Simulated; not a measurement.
# SiAs+ (triplet): wave-function methods side by side at distance Si1–As2 = 2.518 Å, cc-pVDZ

Aim: climb from Hartree-Fock through coupled cluster and multireference methods for SiAs+ (triplet) at one geometry and basis, and see what each rung misses.

Program: an electronic-structure code, Gaussian basis. Level of theory: cc-pVDZ, core rule «outside noble gas», up to 19 orbitals frozen. These are calculated values, not measurements.

Plan: UHF; CCSD(T) on ROHF; CCSD(T) on UHF; BCCD(T) on ROHF; CISD as a restricted active space (open shells left free, so some higher excitations enter); CCSDT(Q) on ROHF; CCSDT(Q) on UHF; CCSDTQ on ROHF; CCSDTQ on UHF; CASSCF and MRCISD+Q, 4 electrons in 4 orbitals; CASSCF and NEVPT2, 4 electrons in 4 orbitals; CASSCF and MRCISD+Q, 8 electrons in 8 orbitals; CASSCF and NEVPT2, 8 electrons in 8 orbitals; Full CI.

3 further runs of the same task are left out: 2 for a known fault of the program, 1 that didn't finish. Runs told in other sessions of the task aren't counted.

## 1. The geometry

The geometry derives from a PBE0/def2-TZVP stationary point (not a proven minimum). One bond is set to the value named and the two fragments are kept rigid. No spin-orbit coupling is included. The filled d shell of As may be among the frozen orbitals whatever the setting's name suggests.

2 atoms, charge 1, spin multiplicity 3.

Atoms are counted from 1 here; the program's logs count them from 0.

Bond lengths: Si1–As2 2.518 Å.

In the tables R marks a restricted open-shell determinant and U an unrestricted one; 'pair' is the active space of 4 electrons in 4 orbitals; 'valence' is the active space of 8 electrons in 8 orbitals; energies count from the table's Hartree-Fock row.

## 2. UHF

Contents of in.yaml:

```yaml
crystal:
  periodic: [false, false, false]
  atoms:
    - {symbol: Si, position_ang: [0.000000, 0.000000, 0.000000]}
    - {symbol: As, position_ang: [0.000000, 0.000000, 2.518000]}
basis:
  gaussian: {orbitals: cc-pVDZ}
total_charge: 1
magnetization: {spin_polarized: true, initial_magnetization: 2}
hamiltonian: {xc: hf}
output: {orbitals: {seedname: orbitals}}
```

Launch:

```sh
> dft run in.yaml --threads 1 --pin off --events-out ev --progress --plain --max-ram 4096MiB --backend cpu
```

The log of the run:

```text
Functional definition: HF
  name "HF"
  cite "Fock, Z. Phys. 61, 126 (1930) doi:10.1007/BF01340294"
  parent pbe
  exchange = exact_x
  correlation = 0
514 factors; integrals over basis functions are off by at most 1.2e-3 eV
mean field evaluation 1: about -68647.3791 eV, gradient 8.5e0 eV
mean field evaluation 2: about -68647.3823 eV, gradient 8.5e0 eV
mean field evaluation 4: about -68648.1815 eV, gradient 1.3e0 eV
mean field evaluation 8: about -68648.2507 eV, gradient 2.2e-3 eV
mean field evaluation 16: about -68648.2595 eV, gradient 8.6e-3 eV
mean field evaluation 32: about -68648.2506 eV, gradient 3.9e-2 eV
mean field evaluation 64: about -68647.9560 eV, gradient 1.2e0 eV
mean field evaluation 96: about -68648.1888 eV, gradient 7.3e-1 eV
mean field evaluation 128: about -68647.4579 eV, gradient 3.6e0 eV
mean field evaluation 160: about -68648.2506 eV, gradient 2.9e-5 eV
mean field evaluation 192: about -68646.0429 eV, gradient 3.4e0 eV
mean field -68648.25948346 eV, -2522.7770045557 hartree, gradient 9.9e-6 eV, S^2 2.156201; 7 other end points of the search recorded, 0 dependent functions left out
reference -68648.25948346 eV, -2522.7770045557 hartree; 24, 22 occupied and 21, 23 virtual orbitals, 514 factors
Total energy: -68648.25948346 eV, -2522.7770045557 hartree
```

It took 3 s on 1 thread of AMD EPYC 7R13, shared host.

From the report: ⟨S²⟩ of the determinant 2.156 (pure triplet: 2.00).

## 3. CCSD(T) on ROHF

Contents of in.yaml:

```yaml
crystal:
  periodic: [false, false, false]
  atoms:
    - {symbol: Si, position_ang: [0.000000, 0.000000, 0.000000]}
    - {symbol: As, position_ang: [0.000000, 0.000000, 2.518000]}
basis:
  gaussian: {orbitals: cc-pVDZ}
total_charge: 1
magnetization: {spin_polarized: false, initial_magnetization: 2}
correlation: {method: ccsd_t, electrons: outside_noble_gas}
output: {forces: true}
```

The command is unchanged.

The log of the run (excerpt; [...] marks lines left out):

```text
Functional definition: HF
  name "HF"
  cite "Fock, Z. Phys. 61, 126 (1930) doi:10.1007/BF01340294"
  parent pbe
[...]
514 factors; integrals over basis functions are off by at most 1.2e-3 eV
[...]
mean field -68648.13053868 eV, -2522.7722659225 hartree, gradient 2.9e-6 eV, S^2 2.000000; 10 other end points of the search recorded, 0 dependent functions left out
[...]
determinant -68648.13053868 eV, -2522.7722659225 hartree, with singles and doubles -68652.47703914 eV, -2522.9319968683 hartree
determinant -68646.72585098 eV, -2522.7206446014 hartree, with singles and doubles -68651.69919604 eV, -2522.9034116613 hartree
determinant -68646.02133356 eV, -2522.6947540640 hartree, with singles and doubles -68650.14034693 eV, -2522.8461250133 hartree
determinant -68645.11768362 eV, -2522.6615455412 hartree, with singles and doubles -68649.37857106 eV, -2522.8181302663 hartree
determinant -68645.06224131 eV, -2522.6595080739 hartree, with singles and doubles -68649.73508811 eV, -2522.8312320263 hartree
19 core orbitals not correlated: weight in the atoms' cores, before any rotation towards them, 1.000 or more for the frozen orbitals, at most 0.000 for the correlated occupied ones
reference -68648.13053868 eV, -2522.7722659225 hartree; 5, 3 occupied and 21, 23 virtual orbitals, 514 factors
second order -3.35261454 eV of doubles, -0.06289048 eV of singles
cycle   1  -4.34586222 eV  change    6.4e-4 eV  update   1.5e-3
[...]
cycle  10  -4.34580747 eV  change   -3.3e-7 eV  update   3.6e-7
perturbative correction -0.18507977 eV, -0.0068015561 hartree
[...]
Total energy: -68652.66142592 eV, -2522.9387729574 hartree
Atom 0 at     0.000000     0.000000     0.000000 Å, force    -0.000000    -0.000000     1.209581 eV/Å
Atom 1 at     0.000000     0.000000     2.518000 Å, force     0.000000    -0.000000    -1.209581 eV/Å
Dipole moment:     0.000000    -0.000000    -0.831684 e Å
```

It took 8 s on 1 thread of AMD EPYC 7R13, shared host.

From the report: correlation -4.5309 eV; T1 0.042; largest double amplitude 0.10.

## 4. CCSD(T) on UHF

Edit in.yaml of step 3 so:

```diff
@@ -8,3 +8,3 @@
 total_charge: 1
-magnetization: {spin_polarized: false, initial_magnetization: 2}
+magnetization: {spin_polarized: true, initial_magnetization: 2}
 correlation: {method: ccsd_t, electrons: outside_noble_gas}
```

Launched as before.

The log of the run (excerpt; [...] marks lines left out):

```text
Functional definition: HF
  name "HF"
  cite "Fock, Z. Phys. 61, 126 (1930) doi:10.1007/BF01340294"
  parent pbe
[...]
514 factors; integrals over basis functions are off by at most 1.2e-3 eV
[...]
mean field -68648.25948346 eV, -2522.7770045557 hartree, gradient 2.8e-6 eV, S^2 2.156193; 24 other end points of the search recorded, 0 dependent functions left out
determinant -68648.25948346 eV, -2522.7770045557 hartree, with singles and doubles -68652.46628175 eV, -2522.9316015414 hartree
determinant -68647.93200494 eV, -2522.7649699419 hartree, with singles and doubles -68651.76267371 eV, -2522.9057444229 hartree
determinant -68647.44701870 eV, -2522.7471470264 hartree, with singles and doubles -68651.53282270 eV, -2522.8972975540 hartree
determinant -68647.41576233 eV, -2522.7459983758 hartree, with singles and doubles -68651.72168015 eV, -2522.9042379373 hartree
[...]
determinant -68648.25058346 eV, -2522.7766774866 hartree, with singles and doubles -68652.48695887 eV, -2522.9323614115 hartree
19 core orbitals not correlated: weight in the atoms' cores, before any rotation towards them, 1.000 or more for the frozen orbitals, at most 0.000 for the correlated occupied ones
reference -68648.25058346 eV, -2522.7766774865 hartree; 5, 3 occupied and 21, 23 virtual orbitals, 514 factors
second order -3.27331752 eV of doubles, -0.00000000 eV of singles
cycle   1  -4.23637033 eV  change    5.1e-6 eV  update   3.2e-6
[...]
cycle   3  -4.23636868 eV  change   -4.9e-8 eV  update   8.5e-7
perturbative correction -0.17898152 eV, -0.0065774496 hartree
[...]
Total energy: -68652.66593366 eV, -2522.9389386138 hartree
Atom 0 at     0.000000     0.000000     0.000000 Å, force    -0.000000     0.000000     1.211432 eV/Å
Atom 1 at     0.000000     0.000000     2.518000 Å, force     0.000000    -0.000000    -1.211432 eV/Å
Dipole moment:     0.000000    -0.000000    -0.833416 e Å
```

Wall time 17 s (1 thread of AMD EPYC 7R13, shared host).

From the report: ⟨S²⟩ of the determinant 2.022 (pure triplet: 2.00); correlation -4.4154 eV; T1 0.043; largest double amplitude 0.10.

## 5. BCCD(T) on ROHF

Contents of in.yaml:

```yaml
crystal:
  periodic: [false, false, false]
  atoms:
    - {symbol: Si, position_ang: [0.000000, 0.000000, 0.000000]}
    - {symbol: As, position_ang: [0.000000, 0.000000, 2.518000]}
basis:
  gaussian: {orbitals: cc-pVDZ}
total_charge: 1
magnetization: {spin_polarized: false, initial_magnetization: 2}
correlation: {method: bccd_t, electrons: outside_noble_gas}
```

Launched as before.

The log of the run (excerpt; [...] marks lines left out):

```text
Functional definition: HF
  name "HF"
  cite "Fock, Z. Phys. 61, 126 (1930) doi:10.1007/BF01340294"
  parent pbe
[...]
514 factors; integrals over basis functions are off by at most 1.2e-3 eV
[...]
mean field -68648.13053868 eV, -2522.7722659225 hartree, gradient 2.9e-6 eV, S^2 2.000000; 10 other end points of the search recorded, 0 dependent functions left out
[...]
determinant -68648.13053868 eV, -2522.7722659225 hartree, with singles and doubles -68652.47703914 eV, -2522.9319968683 hartree
determinant -68646.72585098 eV, -2522.7206446014 hartree, with singles and doubles -68651.69919604 eV, -2522.9034116613 hartree
determinant -68646.02133356 eV, -2522.6947540640 hartree, with singles and doubles -68650.14034693 eV, -2522.8461250133 hartree
determinant -68645.11768362 eV, -2522.6615455412 hartree, with singles and doubles -68649.37857106 eV, -2522.8181302663 hartree
determinant -68645.06224131 eV, -2522.6595080739 hartree, with singles and doubles -68649.73508811 eV, -2522.8312320263 hartree
19 core orbitals not correlated: weight in the atoms' cores, before any rotation towards them, 1.000 or more for the frozen orbitals, at most 0.000 for the correlated occupied ones
reference -68648.13053868 eV, -2522.7722659225 hartree; 5, 3 occupied and 21, 23 virtual orbitals, 514 factors
second order -3.35261454 eV of doubles, -0.06289048 eV of singles
cycle   1  -4.33339106 eV  change    1.3e-2 eV  update   2.1e-2
[...]
cycle  10  -4.32411917 eV  change    1.7e-6 eV  update   7.7e-6
perturbative correction -0.20466234 eV, -0.0075212024 hartree
Total energy: -68652.65932020 eV, -2522.9386955735 hartree
```

It took 7.5 s on 1 thread of AMD EPYC 7R13, shared host.

From the report: correlation -4.5288 eV; largest double amplitude 0.10.

## 6. CISD as a restricted active space (open shells left free, so some higher excitations enter)

Edit in.yaml of step 5 so:

```diff
@@ -9,2 +9,2 @@
 magnetization: {spin_polarized: false, initial_magnetization: 2}
-correlation: {method: bccd_t, electrons: outside_noble_gas}
+correlation: {active_space: {ras: {orbitals: [3, 2, 21], electrons: 8, max_holes: 2, max_particles: 2}, fixed_orbitals: true}}
```

Same command.

The log of the run:

```text
Functional definition: HF
  name "HF"
  cite "Fock, Z. Phys. 61, 126 (1930) doi:10.1007/BF01340294"
  parent pbe
  exchange = exact_x
  correlation = 0
514 factors; integrals over basis functions are off by at most 1.2e-3 eV
mean field evaluation 1: about -68647.4597 eV, gradient 1.0e1 eV
mean field evaluation 2: about -68647.4622 eV, gradient 1.0e1 eV
mean field evaluation 4: about -68648.0474 eV, gradient 2.6e0 eV
mean field evaluation 8: about -68648.1305 eV, gradient 4.7e-2 eV
mean field evaluation 16: about -68646.7265 eV, gradient 2.5e-2 eV
mean field evaluation 32: about -68648.1247 eV, gradient 7.5e-1 eV
mean field -68648.13053868 eV, -2522.7722659225 hartree, gradient 2.9e-6 eV, S^2 2.000000; 7 other end points of the search recorded, 0 dependent functions left out
reference -68648.13053868 eV, -2522.7722659225 hartree; 24, 22 occupied and 21, 23 virtual orbitals, 514 factors
state -68652.18553146 eV, -2522.9212841583 hartree
Total energy: -68652.18553146 eV, -2522.9212841583 hartree
```

Run time: 2.4 s. Hardware: 1 thread of AMD EPYC 7R13, shared host.

From the report: 9,528 determinants.

## 7. CCSDT(Q) on ROHF

Edit in.yaml of step 6 so:

```diff
@@ -9,2 +9,2 @@
 magnetization: {spin_polarized: false, initial_magnetization: 2}
-correlation: {active_space: {ras: {orbitals: [3, 2, 21], electrons: 8, max_holes: 2, max_particles: 2}, fixed_orbitals: true}}
+correlation: {method: ccsdt_q, electrons: outside_noble_gas}
```

Same command.

The log of the run (excerpt; [...] marks lines left out):

```text
Functional definition: HF
  name "HF"
  cite "Fock, Z. Phys. 61, 126 (1930) doi:10.1007/BF01340294"
  parent pbe
[...]
850 factors; integrals over basis functions are off by at most 1.7e-7 eV
[...]
mean field -68648.13057930 eV, -2522.7722674151 hartree, gradient 2.4e-6 eV, S^2 2.000000; 13 other end points of the search recorded, 0 dependent functions left out
[...]
determinant -68648.13057930 eV, -2522.7722674151 hartree, with singles and doubles -68652.47708234 eV, -2522.9319984558 hartree
determinant -68646.72589314 eV, -2522.7206461507 hartree, with singles and doubles -68651.69922502 eV, -2522.9034127265 hartree
determinant -68646.02136449 eV, -2522.6947552005 hartree, with singles and doubles -68650.14039917 eV, -2522.8461269332 hartree
determinant -68645.11772076 eV, -2522.6615469059 hartree, with singles and doubles -68649.37861643 eV, -2522.8181319336 hartree
determinant -68645.06225476 eV, -2522.6595085681 hartree, with singles and doubles -68649.73512538 eV, -2522.8312333959 hartree
determinant -68640.30128226 eV, -2522.4845460556 hartree, with singles and doubles -68646.65534426 eV, -2522.7180535275 hartree
19 core orbitals not correlated: weight in the atoms' cores, before any rotation towards them, 1.000 or more for the frozen orbitals, at most 0.000 for the correlated occupied ones
reference -68648.13057930 eV, -2522.7722674151 hartree; 5, 3 occupied and 21, 23 virtual orbitals, 850 factors
second order -3.35262733 eV of doubles, -0.06288964 eV of singles
cycle   1  -4.01663486 eV  change   -6.0e-1 eV  update   1.0e-1
[...]
cycle  20  -4.58110062 eV  change   -4.2e-7 eV  update   2.0e-7
perturbative correction -0.01294782 eV, -0.0004758236 hartree
Total energy: -68652.72462774 eV, -2522.9410955813 hartree
```

It took 13 s on 1 thread of AMD EPYC 7R13, shared host.

From the report: correlation -4.5940 eV; T1 0.047; largest double amplitude 0.11.

## 8. CCSDT(Q) on UHF

Edit in.yaml of step 7 so:

```diff
@@ -8,3 +8,3 @@
 total_charge: 1
-magnetization: {spin_polarized: false, initial_magnetization: 2}
+magnetization: {spin_polarized: true, initial_magnetization: 2}
 correlation: {method: ccsdt_q, electrons: outside_noble_gas}
```

Same command.

The log of the run (excerpt; [...] marks lines left out):

```text
Functional definition: HF
  name "HF"
  cite "Fock, Z. Phys. 61, 126 (1930) doi:10.1007/BF01340294"
  parent pbe
[...]
850 factors; integrals over basis functions are off by at most 1.7e-7 eV
[...]
mean field -68648.25952283 eV, -2522.7770060025 hartree, gradient 2.3e-6 eV, S^2 2.156194; 26 other end points of the search recorded, 0 dependent functions left out
determinant -68648.25952283 eV, -2522.7770060025 hartree, with singles and doubles -68652.46632489 eV, -2522.9316031269 hartree
determinant -68647.93203650 eV, -2522.7649711019 hartree, with singles and doubles -68651.76270880 eV, -2522.9057457123 hartree
determinant -68647.44706388 eV, -2522.7471486867 hartree, with singles and doubles -68651.53286135 eV, -2522.8972989744 hartree
determinant -68647.41580772 eV, -2522.7460000439 hartree, with singles and doubles -68651.72171977 eV, -2522.9042393932 hartree
[...]
determinant -68648.25062267 eV, -2522.7766789276 hartree, with singles and doubles -68652.48774451 eV, -2522.9323902831 hartree
determinant -68648.25952283 eV, -2522.7770060025 hartree, with singles and doubles -68652.48597127 eV, -2522.9323251178 hartree
determinant -68648.25062267 eV, -2522.7766789276 hartree, with singles and doubles -68652.48700156 eV, -2522.9323629802 hartree
19 core orbitals not correlated: weight in the atoms' cores, before any rotation towards them, 1.000 or more for the frozen orbitals, at most 0.000 for the correlated occupied ones
reference -68648.25062267 eV, -2522.7766789276 hartree; 5, 3 occupied and 21, 23 virtual orbitals, 850 factors
second order -3.27333101 eV of doubles, -0.00000000 eV of singles
cycle   1  -3.88216971 eV  change   -6.1e-1 eV  update   1.0e-1
[...]
cycle  20  -4.46672508 eV  change   -5.2e-7 eV  update   2.9e-7
perturbative correction -0.01593782 eV, -0.0005857040 hartree
Total energy: -68652.73328557 eV, -2522.9414137506 hartree
```

Wall time 31 s (1 thread of AMD EPYC 7R13, shared host).

From the report: ⟨S²⟩ of the determinant 2.022 (pure triplet: 2.00); correlation -4.4827 eV; T1 0.048; largest double amplitude 0.11.

## 9. CCSDTQ on ROHF

Edit in.yaml of step 8 so:

```diff
@@ -8,3 +8,3 @@
 total_charge: 1
-magnetization: {spin_polarized: true, initial_magnetization: 2}
-correlation: {method: ccsdt_q, electrons: outside_noble_gas}
+magnetization: {spin_polarized: false, initial_magnetization: 2}
+correlation: {method: ccsdtq, electrons: outside_noble_gas}
```

Launch:

```sh
> dft run in.yaml --threads 2 --pin off --events-out ev --progress --plain --max-ram 24576MiB --backend cuda --devices 0, --max-vram 18GiB
```

The log of the run (excerpt; [...] marks lines left out):

```text
Functional definition: HF
  name "HF"
  cite "Fock, Z. Phys. 61, 126 (1930) doi:10.1007/BF01340294"
  parent pbe
[...]
850 factors; integrals over basis functions are off by at most 1.7e-7 eV
[...]
mean field -68648.13057930 eV, -2522.7722674151 hartree, gradient 2.4e-6 eV, S^2 2.000000; 15 other end points of the search recorded, 0 dependent functions left out
[...]
determinant -68648.13057930 eV, -2522.7722674151 hartree, with singles and doubles -68652.47707988 eV, -2522.9319983654 hartree
determinant -68646.72589314 eV, -2522.7206461507 hartree, with singles and doubles -68651.69922430 eV, -2522.9034126999 hartree
determinant -68646.02136450 eV, -2522.6947552008 hartree, with singles and doubles -68650.14039534 eV, -2522.8461267923 hartree
determinant -68645.11772076 eV, -2522.6615469060 hartree, with singles and doubles -68649.37861225 eV, -2522.8181317801 hartree
determinant -68645.06225476 eV, -2522.6595085681 hartree, with singles and doubles -68649.73512506 eV, -2522.8312333842 hartree
determinant -68640.30128226 eV, -2522.4845460556 hartree, with singles and doubles -68646.65535011 eV, -2522.7180537424 hartree
19 core orbitals not correlated: weight in the atoms' cores, before any rotation towards them, 1.000 or more for the frozen orbitals, at most 0.000 for the correlated occupied ones
reference -68648.13057930 eV, -2522.7722674151 hartree; 5, 3 occupied and 21, 23 virtual orbitals, 850 factors
second order -3.35262733 eV of doubles, -0.06288964 eV of singles
cycle   1  -4.01663634 eV  change   -6.0e-1 eV  update   1.0e-1
[...]
cycle  21  -4.59478320 eV  change   -8.2e-7 eV  update   4.9e-7
Total energy: -68652.72536250 eV, -2522.9411225832 hartree
```

Run time: 19 s. Hardware: 1 × H100 (card shared with other runs) with 2 threads of AMD EPYC 7R13, shared host; peak host memory 0.84 GiB.

From the report: correlation -4.5948 eV; T1 0.046; largest double amplitude 0.11.

## 10. CCSDTQ on UHF

Edit in.yaml of step 9 so:

```diff
@@ -8,3 +8,3 @@
 total_charge: 1
-magnetization: {spin_polarized: false, initial_magnetization: 2}
+magnetization: {spin_polarized: true, initial_magnetization: 2}
 correlation: {method: ccsdtq, electrons: outside_noble_gas}
```

The command is unchanged.

The log of the run (excerpt; [...] marks lines left out):

```text
Functional definition: HF
  name "HF"
  cite "Fock, Z. Phys. 61, 126 (1930) doi:10.1007/BF01340294"
  parent pbe
[...]
850 factors; integrals over basis functions are off by at most 1.7e-7 eV
[...]
mean field -68648.25952283 eV, -2522.7770060025 hartree, gradient 2.3e-6 eV, S^2 2.156194; 24 other end points of the search recorded, 0 dependent functions left out
determinant -68648.25952283 eV, -2522.7770060025 hartree, with singles and doubles -68652.46632269 eV, -2522.9316030458 hartree
determinant -68647.93203650 eV, -2522.7649711019 hartree, with singles and doubles -68651.76270579 eV, -2522.9057456016 hartree
determinant -68647.44706388 eV, -2522.7471486867 hartree, with singles and doubles -68651.53285688 eV, -2522.8972988102 hartree
determinant -68647.41580772 eV, -2522.7460000439 hartree, with singles and doubles -68651.72171710 eV, -2522.9042392951 hartree
[...]
determinant -68645.35769912 eV, -2522.6703659479 hartree, with singles and doubles -68649.39012850 eV, -2522.8185549946 hartree
determinant -68648.25062267 eV, -2522.7766789276 hartree, with singles and doubles -68652.48774281 eV, -2522.9323902206 hartree
determinant -68648.25952283 eV, -2522.7770060025 hartree, with singles and doubles -68652.48596842 eV, -2522.9323250132 hartree
determinant -68648.25062267 eV, -2522.7766789276 hartree, with singles and doubles -68652.48699976 eV, -2522.9323629142 hartree
19 core orbitals not correlated: weight in the atoms' cores, before any rotation towards them, 1.000 or more for the frozen orbitals, at most 0.000 for the correlated occupied ones
reference -68648.25062267 eV, -2522.7766789276 hartree; 5, 3 occupied and 21, 23 virtual orbitals, 850 factors
second order -3.27333101 eV of doubles, -0.00000000 eV of singles
cycle   1  -3.88217114 eV  change   -6.1e-1 eV  update   1.0e-1
[...]
cycle  21  -4.47978495 eV  change   -8.3e-7 eV  update   6.5e-7
Total energy: -68652.73040762 eV, -2522.9413079881 hartree
```

Wall time 20 s (1 × H100 (card shared with other runs) with 2 threads of AMD EPYC 7R13, shared host); peak host memory 0.84 GiB.

From the report: ⟨S²⟩ of the determinant 2.022 (pure triplet: 2.00); correlation -4.4798 eV; T1 0.047; largest double amplitude 0.11.

(Part 1 of 2 ends here.)
